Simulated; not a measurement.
# LaPtGe (I4_1md): equation of state

How stiff is LaPtGe (I4_1md)? Energies and pressures are computed at volumes on both sides of the relaxed cell and fitted.

Method: DFT PBE, scalar-relativistic, plane waves, PAW.

## (1) The starting structure

Symmetry: I4_1md, No. 109, tetragonal system. The conventional cell has a = 4.301 Å, b = 4.301 Å, c = 15.153 Å, α = 90.00°, β = 90.00°, γ = 90.00°. La (site symmetry 2mm) is surrounded by 6 Ge at 3.28 to 3.35 Å and 6 Pt at 3.29 to 3.31 Å. Around Ge (site symmetry 2mm) lie 3 Pt at 2.50 to 2.51 Å. Pt (site symmetry 2mm) has 3 Ge at 2.50 to 2.51 Å as nearest neighbours.

As a file:

```
La Ge Pt
1.0
    -2.15075    2.15075    7.57634
     2.15075   -2.15075    7.57634
     2.15075    2.15075   -7.57634
La Ge Pt
2 2 2
Direct
  0.49961 0.99961 0.50000
  0.74961 0.74961 0.00000
  0.91928 0.41928 0.50000
  0.16928 0.16928 0.00000
  0.08511 0.58511 0.50000
  0.33511 0.33511 0.00000
```

An earlier run at PBE left this cell at 23.364 Å³/atom and -0.03 GPa (14×14×14 mesh).

Volume factors to run: 0.980, 1.020, 0.960, 1.040.

## (2) Scaling the volume by 0.980

Input file input.yaml:

```yaml
crystal:
  lattice:
    - [-2.1363143695, 2.1363143695, 7.5254869263]
    - [2.1363143695, -2.1363143695, 7.5254869263]
    - [2.1363143695, 2.1363143695, -7.5254869263]
  atoms:
    - { symbol: La, position: [0.4996114584, 0.9996114584, 0.5] }
    - { symbol: La, position: [0.7496114584, 0.7496114584, 0.0] }
    - { symbol: Ge, position: [0.919276262, 0.419276262, 0.5] }
    - { symbol: Ge, position: [0.169276262, 0.169276262, 0.0] }
    - { symbol: Pt, position: [0.0851112796, 0.5851112796, 0.5] }
    - { symbol: Pt, position: [0.3351112796, 0.3351112796, 0.0] }
basis:
  ecutwfc: 420
  ecutrho_ratio: 4
kpoints:
  mp_grid: { grid: [14, 14, 14] }
hamiltonian:
  xc: pbe
scf:
  occupations: { method: gaussian, width: 0.05 }
output:
  forces: true
  stress: true
  eigenvalues: true
relax:
  f_tol: 0.01
  max_steps: 40
  cell: { stress_tol: 0.1, fix: [volume] }
```

On the command line:

```
$ dft run input.yaml --threads 4 --pin off --max-ram 10240MiB --backend cpu --events-out ev --progress --plain --runs-dir out
```

Output:

```text
Warning: RAYON_NUM_THREADS=4 ignored (pool sized by the plan → 4); use --threads N
basis.fft_grid_basis auto: the FFT boxes are laid along the combinations [[1, 0, 1], [0, 1, 1], [0, 0, 1]] of the cell's own vectors, 4.273, 4.273 and 8.109 Å long. The dense box has 30×30×60 points. Along the cell's own vectors, as sized, it would have 60×60×60, 4.00 times as many. Of the 8 symmetry operations that the crystal satisfies within crystal.symmetry.tolerance (time reversal apart; of a slab, those that keep its plane) the dense box along the cell's own vectors carries 8, and the one as laid loses 7 of those. basis.fft_grid_basis: typed keeps the cell's own vectors: state it where this run's energies or levels are differenced outside the engine with another run's, or held beside a run that keeps those vectors.
Engine: dft, aarch64-unknown-linux-gnu
Pseudopotentials: kind: paw
Pseudopotential: La, paw, valence charge 11, recommended cutoff 420 eV (normal), La.paw
Pseudopotential: Ge, paw, valence charge 14, recommended cutoff 420 eV (normal), Ge.paw
Pseudopotential: Pt, paw, valence charge 18, recommended cutoff 420 eV (normal), Pt.paw
Functional definition: PBE
  parameter kappa = 0.804
  parameter beta = 0.06672455060314922
  exchange = pbe_x(kappa = kappa, mu = beta*pi^2/3)
  correlation = pbe_c(beta = beta)
Crystal: 6 atoms, lattice volume = 137.380 Å³
Basis set: ecut = 420 eV, 2657 PW (Γ), FFT grids on a1+a3, a2+a3, a3, exchange–correlation on 60×60×120 points (8 copies of the dense FFT grid, shifted against one another)
Bands: 52, of which v1, the nominal top of the filled ones, is band 43 counted from 1 (42 counted from 0)
Symmetry: 8 space group operations
Space group: I41md (ITA 109), of the structure as read, at distance tolerance 5.2e-5 Å
k-points: 244 of 2744 (time reversal used)
Non-local potential: La, projectors of the file, l = 0: 3, l = 1: 2, l = 2: 2, l = 3: 3
Non-local potential: Ge, projectors of the file, l = 0: 2, l = 1: 2, l = 2: 3, l = 3: 1
Non-local potential: Pt, projectors of the file, l = 0: 3, l = 1: 2, l = 2: 2, l = 3: 1
PAW form: soft (Blöchl's): semilocal exchange-correlation on the pseudo side does not see the compensation charge
PAW one-centre angular grid: La, 590 points (default); XC on 64 Gauss nodes
PAW one-centre angular grid: Ge, 590 points (default); XC on 64 Gauss nodes
PAW one-centre angular grid: Pt, 590 points (default); XC on 64 Gauss nodes
Initial density: superposition of atomic densities (neutral atoms: chi_scale 0, normalization atom), corrected by the library's trained network
Initial wavefunctions: pseudopotential atomic-orbital guess
Functional: x = pbe(κ = 0.804, μ = 0.2195149727645171), c = pbe(β = 0.06672455060314922)
SCF iter   1: F=—  HF=-46142.728146 eV  |F-HF|=—  |Δ(HF+E_count)|=         —  Δρ=3.54e-3  dr2=2.26e-2  ethr=1.77e-3  ⟨swp⟩=6.1  Hψ=46425  notcnv=0  defer=6
preconditioner: auto → Kerker (q_TF=auto, 2.523 Å⁻¹)  [metal: Δε(μ)=0.001 eV  Ē_g=13.763 eV  σ=0.050 eV  W_gap=0.01  n_scr=34 (ndim 8)  ℏωp=25.7 eV  f_vac=0.000  D(μ)=4.67/eV (n_scr^D=32)]
SCF iter   2: F=—  HF=-46142.727719 eV  |F-HF|=—  |Δ(HF+E_count)|=   4.27e-4  Δρ=1.84e-3  dr2=5.89e-3  ethr=2.63e-5  ⟨swp⟩=2.8  Hψ=25924  notcnv=0  defer=97
SCF iter   3: F=—  HF=-46142.727306 eV  |F-HF|=—  |Δ(HF+E_count)|=   4.13e-4  Δρ=8.79e-4  dr2=2.08e-3  ethr=6.85e-6  ⟨swp⟩=1.7  Hψ=12834  notcnv=0  defer=97
SCF iter   4: F=—  HF=-46142.726950 eV  |F-HF|=—  |Δ(HF+E_count)|=   3.55e-4  Δρ=2.64e-4  dr2=1.24e-4  ethr=2.42e-6  ⟨swp⟩=2.0  Hψ=19818  notcnv=0  defer=97
SCF iter   5: F=—  HF=-46142.726939 eV  |F-HF|=—  |Δ(HF+E_count)|=   1.17e-5  Δρ=7.61e-5  dr2=1.34e-5  ethr=1.44e-7  ⟨swp⟩=2.1  Hψ=19361  notcnv=0  defer=97
SCF iter   6: F=—  HF=-46142.726952 eV  |F-HF|=—  |Δ(HF+E_count)|=   1.34e-5  Δρ=2.58e-5  dr2=9.08e-7  ethr=1.56e-8  ⟨swp⟩=2.0  Hψ=21036  notcnv=0  defer=176
SCF iter   7: F=—  HF=-46142.726952 eV  |F-HF|=—  |Δ(HF+E_count)|=   4.95e-7  Δρ=1.13e-5  dr2=1.18e-7  ethr=1.06e-9  ⟨swp⟩=2.6  Hψ=22168  notcnv=0  defer=322
SCF iter   8: F=-46142.726952 eV  HF=-46142.726952 eV  |F-HF|=5.04e-9  |Δ(HF+E_count)|=  1.75e-10  Δρ=3.18e-6  dr2=1.30e-8  ethr=1.16e-10  ⟨swp⟩=11.9  Hψ=58970  notcnv=0
SCF 1 converged in 8 iterations: F = -46142.726952 eV  dr2 = 1.30e-8
relax step   1: F+E_penalty+E_count = -46142.72695154 eV  Δ(F+E_penalty+E_count) = +0.000e0 eV  max|allowed force component| = 4.923e-3 eV/Å  Δτ_max = 0.0000 Å  P = +2.103 GPa  Ω = 137.380 Å³  fix = [volume]  reactions: volume +2.103 GPa  (8 SCF iters, dr2 threshold 1.00e-7 eV, accepted)
Initial density: handed on by an earlier stage of this run
Initial wavefunctions: those handed on with the density
iter 1 solved again at ethr=2.58e-7 eV; its pass at ethr=3.10e-3 eV (dr2=2.21e-4 eV) is discarded
SCF iter   1: F=—  HF=-46142.727420 eV  |F-HF|=—  |Δ(HF+E_count)|=         —  Δρ=3.22e-4  dr2=1.25e-4  ethr=2.58e-7  ⟨swp⟩=3.0  Hψ=74295  notcnv=0
preconditioner: auto → Kerker (q_TF=auto, 2.523 Å⁻¹)  [metal: Δε(μ)=0.001 eV  Ē_g=13.734 eV  σ=0.050 eV  W_gap=0.01  n_scr=34 (ndim 8)  ℏωp=25.7 eV  f_vac=0.000  D(μ)=4.69/eV (n_scr^D=32)]
SCF iter   2: F=—  HF=-46142.727404 eV  |F-HF|=—  |Δ(HF+E_count)|=   1.60e-5  Δρ=1.95e-4  dr2=5.74e-5  ethr=1.45e-7  ⟨swp⟩=1.0  Hψ=12689  notcnv=0
SCF iter   3: F=—  HF=-46142.727384 eV  |F-HF|=—  |Δ(HF+E_count)|=   2.04e-5  Δρ=3.55e-5  dr2=1.95e-6  ethr=6.68e-8  ⟨swp⟩=2.1  Hψ=20521  notcnv=0
SCF iter   4: F=—  HF=-46142.727384 eV  |F-HF|=—  |Δ(HF+E_count)|=   1.54e-7  Δρ=1.51e-5  dr2=5.16e-7  ethr=2.26e-9  ⟨swp⟩=2.0  Hψ=22469  notcnv=0
SCF iter   5: F=-46142.727384 eV  HF=-46142.727384 eV  |F-HF|=1.08e-8  |Δ(HF+E_count)|=   6.51e-8  Δρ=4.87e-6  dr2=4.41e-8  ethr=1.43e-10  ⟨swp⟩=6.6  Hψ=63250  notcnv=0
SCF 2 converged in 5 iterations: F = -46142.727384 eV  dr2 = 4.41e-8
relax step   2: F+E_penalty+E_count = -46142.72738353 eV  Δ(F+E_penalty+E_count) = -4.320e-4 eV  max|allowed force component| = 1.137e-2 eV/Å  Δτ_max = 0.0018 Å  P = +2.059 GPa  Ω = 137.380 Å³  energy of the carried Pulay correction = -4.828e-6 eV  fix = [volume]  reactions: volume +2.059 GPa  (5 SCF iters, dr2 threshold 1.23e-7 eV, accepted)
iter 1 solved again at ethr=9.58e-8 eV; its pass at ethr=3.10e-3 eV (dr2=8.24e-5 eV) is discarded
SCF iter   1: F=—  HF=-46142.727463 eV  |F-HF|=—  |Δ(HF+E_count)|=         —  Δρ=2.73e-4  dr2=9.02e-5  ethr=9.58e-8  ⟨swp⟩=2.6  Hψ=63928  notcnv=0
preconditioner: auto → Kerker (q_TF=auto, 2.523 Å⁻¹)  [metal: Δε(μ)=0.002 eV  Ē_g=13.733 eV  σ=0.050 eV  W_gap=0.02  n_scr=34 (ndim 8)  ℏωp=25.7 eV  f_vac=0.000  D(μ)=4.75/eV (n_scr^D=34)]
SCF iter   2: F=—  HF=-46142.727456 eV  |F-HF|=—  |Δ(HF+E_count)|=   6.53e-6  Δρ=1.61e-4  dr2=3.82e-5  ethr=9.58e-8  ⟨swp⟩=1.0  Hψ=12690  notcnv=0
SCF iter   3: F=—  HF=-46142.727441 eV  |F-HF|=—  |Δ(HF+E_count)|=   1.52e-5  Δρ=3.30e-5  dr2=2.92e-6  ethr=4.44e-8  ⟨swp⟩=2.0  Hψ=19162  notcnv=0
SCF iter   4: F=—  HF=-46142.727437 eV  |F-HF|=—  |Δ(HF+E_count)|=   4.47e-6  Δρ=1.57e-5  dr2=4.76e-7  ethr=3.40e-9  ⟨swp⟩=2.0  Hψ=22389  notcnv=0
SCF iter   5: F=—  HF=-46142.727437 eV  |F-HF|=—  |Δ(HF+E_count)|=   2.44e-8  Δρ=3.83e-6  dr2=1.58e-8  ethr=5.53e-10  ⟨swp⟩=2.1  Hψ=20818  notcnv=0
SCF iter   6: F=-46142.727437 eV  HF=-46142.727437 eV  |F-HF|=7.13e-9  |Δ(HF+E_count)|=   3.41e-9  Δρ=1.87e-6  dr2=4.16e-9  ethr=9.39e-12  ⟨swp⟩=7.4  Hψ=59182  notcnv=0
SCF 3 converged in 6 iterations: F = -46142.727437 eV  dr2 = 4.16e-9
relax step   3: F+E_penalty+E_count = -46142.72743652 eV  Δ(F+E_penalty+E_count) = -5.299e-5 eV  max|allowed force component| = 2.328e-3 eV/Å  Δτ_max = 0.0032 Å  P = +2.047 GPa  Ω = 137.380 Å³  energy of the carried Pulay correction = -6.030e-6 eV  fix = [volume]  reactions: volume +2.047 GPa  (6 SCF iters, dr2 threshold 8.08e-9 eV, accepted)
Initial wavefunctions: pseudopotential atomic-orbital guess (no wavefunctions were taken with the density)
iter 1 solved again at ethr=1.99e-7 eV; its pass at ethr=3.10e-3 eV (dr2=1.71e-4 eV) is discarded
SCF iter   1: F=—  HF=-46142.727214 eV  |F-HF|=—  |Δ(HF+E_count)|=         —  Δρ=1.70e-4  dr2=8.27e-7  ethr=1.99e-7  ⟨swp⟩=4.0  Hψ=87776  notcnv=0
preconditioner: auto → Kerker (q_TF=auto, 2.523 Å⁻¹)  [metal: Δε(μ)=0.002 eV  Ē_g=13.733 eV  σ=0.050 eV  W_gap=0.02  n_scr=34 (ndim 8)  ℏωp=25.7 eV  f_vac=0.000  D(μ)=4.74/eV (n_scr^D=34)]
SCF iter   2: F=—  HF=-46142.727383 eV  |F-HF|=—  |Δ(HF+E_count)|=   1.69e-4  Δρ=8.61e-5  dr2=2.12e-7  ethr=9.61e-10  ⟨swp⟩=2.2  Hψ=20206  notcnv=0
SCF iter   3: F=—  HF=-46142.727441 eV  |F-HF|=—  |Δ(HF+E_count)|=   5.81e-5  Δρ=2.37e-6  dr2=4.80e-9  ethr=2.47e-10  ⟨swp⟩=1.6  Hψ=13080  notcnv=0
SCF iter   4: F=—  HF=-46142.727441 eV  |F-HF|=—  |Δ(HF+E_count)|=   1.84e-8  Δρ=3.87e-7  dr2=3.02e-10  ethr=5.58e-12  ⟨swp⟩=2.5  Hψ=24104  notcnv=0
SCF iter   5: F=-46142.727441 eV  HF=-46142.727441 eV  |F-HF|=9.46e-11  |Δ(HF+E_count)|=  3.64e-11  Δρ=2.35e-7  dr2=1.31e-10  ethr=1.00e-12  ⟨swp⟩=8.4  Hψ=54804  notcnv=0
SCF 4 converged in 5 iterations: F = -46142.727441 eV  dr2 = 1.31e-10
relax step   4: F+E_penalty+E_count = -46142.72744109 eV  Δ(F+E_penalty+E_count) = -4.574e-6 eV  max|allowed force component| = 2.343e-3 eV/Å  Δτ_max = 0.0000 Å  P = +2.047 GPa  Ω = 137.380 Å³  fix = [volume]  reactions: volume +2.047 GPa  stress off target by 3.16e-3 GPa on what of the cell is left free  SCF on the basis re-selected at this cell (its energy is not comparable with the rows above)  (5 SCF iters)
basis re-selected at this cell: Δ(F+E_penalty+E_count) = -4.574e-6 eV, ΔP = -0.000 GPa vs the last step (what re-selecting the basis moved, of the pressure what is left beyond the Pulay correction that the steps carried, after the strain that the cell walked since its last selection, with what the two solves' SCF thresholds leave and, on support functions, any second-order correction that the steps lacked; it is no measure of the basis error at this ecutwfc). This SCF's stress stands 3.16e-3 GPa from its target on what of the cell is left free (relax.cell.stress_tol is 1.00e-1 GPa) and its largest allowed force component is 2.34e-3 eV/Å (relax.f_tol is 1.00e-2 eV/Å): within both
SCF converged after 5 iterations
Free energy (F): -46142.727441 eV
Harris-Foulkes:  -46142.727441 eV  (|F-HF|=9.46e-11)
Internal energy: -46142.721513 eV  (E = F + TS)
E sigma→0 (E₀):  -46142.724477 eV
Entropy (-TS):   -0.005928 eV (-0.988 meV/atom)
Fermi energy:    13.958823 eV
--- Per-component energies (eV) ---
  E_band       = -755.157030
  E_kinetic    = 1887.018140
  E_local      = -10124.454110  (includes V_loc(G=0)·N_el)
  E_nonlocal   = 1427.605364
  E_hartree    = 4211.840147
  E_xc         = -956.532997
  E_vxc        = -1034.167451  (∫ρ·V_xc dr)
  E_paw        = -33782.916248  (= ΣΔE_a)
  E_vpaw       = -1334.840789  (= ΣTr[D̂ρ^β])
  E_aug_tail   = 0.001053  (compensation charges beyond the density's cutoff)
  E_ewald      = -8805.282861
  E_smearing   = -0.005928  (= −TS)
  E_closure    = 0.000000  (closes the sum)
  Σ components = -46142.727441   (vs F -46142.727441, Δ=0.00e0)
--- Forces (eV/Å), atoms counted from 1 ---
  atom   1  La     0.00000000     0.00000000    -0.00145766
  atom   2  La    -0.00000000    -0.00000000    -0.00145766
  atom   3  Ge     0.00000000    -0.00000000     0.00234382
  atom   4  Ge     0.00000000     0.00000000     0.00234382
  atom   5  Pt     0.00000000     0.00000000    -0.00088433
  atom   6  Pt    -0.00000000    -0.00000000    -0.00088433
  max |Σ_I F_I| component: 3.66e-6 eV/Å
--- Stress (GPa, compression-positive) ---
        2.048256      -0.000000       0.000000
       -0.000000       2.048256      -0.000000
        0.000000      -0.000000       2.043511
  P = ⅓ Tr σ = 2.0467 GPa (20.467 kbar)
--- Band table (eV; the first three rows and the last of 244) ---
  k-point 0: bands = ["-84.4355", "-84.4355", "-38.7270", "-38.7256", "-38.7188", "-38.7188", "-38.5699", "-38.5699", "-18.6002", "-18.5740", "-10.0521", "-10.0497", "-10.0390", "-10.0384", "-10.0341", "-10.0341", "-10.0319", "-10.0284", "-10.0284", "-10.0242", "-2.6332", "-2.2536", "-2.2536", "-2.2208", "-2.2101", "-2.2101", "3.9788", "5.4193", "8.7267", "9.1404", "9.7677", "9.7677", "10.1630", "10.3297", "10.6520", "10.6520", "10.6696", "10.8446", "11.1204", "13.6529", "13.6529", "14.1783", "14.3638", "14.3638", "14.3705", "14.7412", "15.9328", "15.9431", "15.9431", "16.0668", "16.0854", "16.1689"]
  k-point 1: bands = ["-84.4355", "-84.4355", "-38.7270", "-38.7256", "-38.7189", "-38.7189", "-38.5700", "-38.5700", "-18.5982", "-18.5728", "-10.0519", "-10.0494", "-10.0392", "-10.0385", "-10.0342", "-10.0340", "-10.0319", "-10.0288", "-10.0287", "-10.0241", "-2.6206", "-2.2761", "-2.2678", "-2.2364", "-2.2249", "-2.2117", "4.0754", "5.4237", "8.7906", "9.1753", "9.6932", "9.7904", "10.1871", "10.3266", "10.5216", "10.6701", "10.8321", "10.8418", "11.1021", "13.2916", "13.5951", "14.0818", "14.1050", "14.2635", "14.8251", "14.9121", "15.8901", "15.8980", "15.9818", "16.0540", "16.0910", "16.1642"]
  k-point 2: bands = ["-84.4355", "-84.4355", "-38.7269", "-38.7256", "-38.7190", "-38.7190", "-38.5701", "-38.5701", "-18.5925", "-18.5697", "-10.0512", "-10.0488", "-10.0396", "-10.0389", "-10.0346", "-10.0337", "-10.0317", "-10.0296", "-10.0295", "-10.0241", "-2.5859", "-2.3318", "-2.3060", "-2.2869", "-2.2641", "-2.2095", "4.3280", "5.4344", "8.9283", "9.2741", "9.5452", "9.8868", "10.2365", "10.2574", "10.5539", "10.6858", "10.8189", "10.8861", "11.1501", "12.8046", "13.1405", "13.6785", "13.9868", "14.3640", "15.1900", "15.3218", "15.7293", "15.8702", "15.9713", "16.0112", "16.1018", "16.1638"]
  k-point 243: bands = ["-84.4355", "-84.4355", "-38.7263", "-38.7263", "-38.7188", "-38.7188", "-38.5700", "-38.5700", "-18.5871", "-18.5871", "-10.0513", "-10.0513", "-10.0387", "-10.0387", "-10.0339", "-10.0339", "-10.0286", "-10.0286", "-10.0277", "-10.0277", "-2.4371", "-2.4371", "-2.2663", "-2.2663", "-2.1969", "-2.1969", "4.6300", "4.6300", "8.9707", "8.9707", "9.6710", "9.6710", "10.3077", "10.3077", "10.7549", "10.7549", "10.7818", "10.7818", "12.1869", "12.1869", "13.6444", "13.6444", "14.3931", "14.3931", "14.7732", "14.7732", "15.9643", "15.9643", "16.0681", "16.0681", "16.0928", "16.0928"]
--- Relaxed structure (3 steps of the walk, 3 accepted, 1 SCFs on fresh bases) ---
  F+E_penalty+E_count = -46142.72744109 eV   max|allowed force component| = 2.343e-3 eV/Å   (the final SCF, on the basis selected at the relaxed cell)
  cell:  # Å, volume = 137.3804 Å³
    - [-2.132798551810376, 2.132798551810376, 7.550318195634519]
    - [2.132798551810376, -2.132798551810376, 7.550318195634519]
    - [2.132798551810376, 2.132798551810376, -7.550318195634519]
  atoms:
    - { symbol: La, position: [0.49982614009198495, 0.999826140091985, 0.5] }
    - { symbol: La, position: [0.749826140091985, 0.749826140091985, 4.849461684436157e-34] }
    - { symbol: Ge, position: [0.9193472779997873, 0.4193472779997874, 0.5] }
    - { symbol: Ge, position: [0.16934727799978733, 0.16934727799978733, 7.946644789136343e-34] }
    - { symbol: Pt, position: [0.08482558190822784, 0.5848255819082279, 0.5] }
    - { symbol: Pt, position: [0.33482558190822787, 0.33482558190822787, -2.7128659861139817e-34] }
```

Run time: 3.8 min. Hardware: 4 threads of Arm Neoverse V1, shared host; peak memory 1.4 GiB.

Relaxation path:

```tsv
step	energy from step 1 (meV/atom)	largest force component (eV/Å)	pressure (GPa)	volume (Å³/atom)
1	0.0	0.005	2.10	22.897
2	-0.1	0.011	2.06	22.897
3	-0.1	0.002	2.05	22.897
4	-0.1	0.002	2.05	22.897
```

Step 1 is the start. Step 4 repeats the geometry before it on a plane-wave basis chosen anew for the final cell, which leaves the energy as it was.

Result: volume 22.897 Å³/atom, pressure 2.05 GPa, metallic.

(Continued in part 2 of 4.)
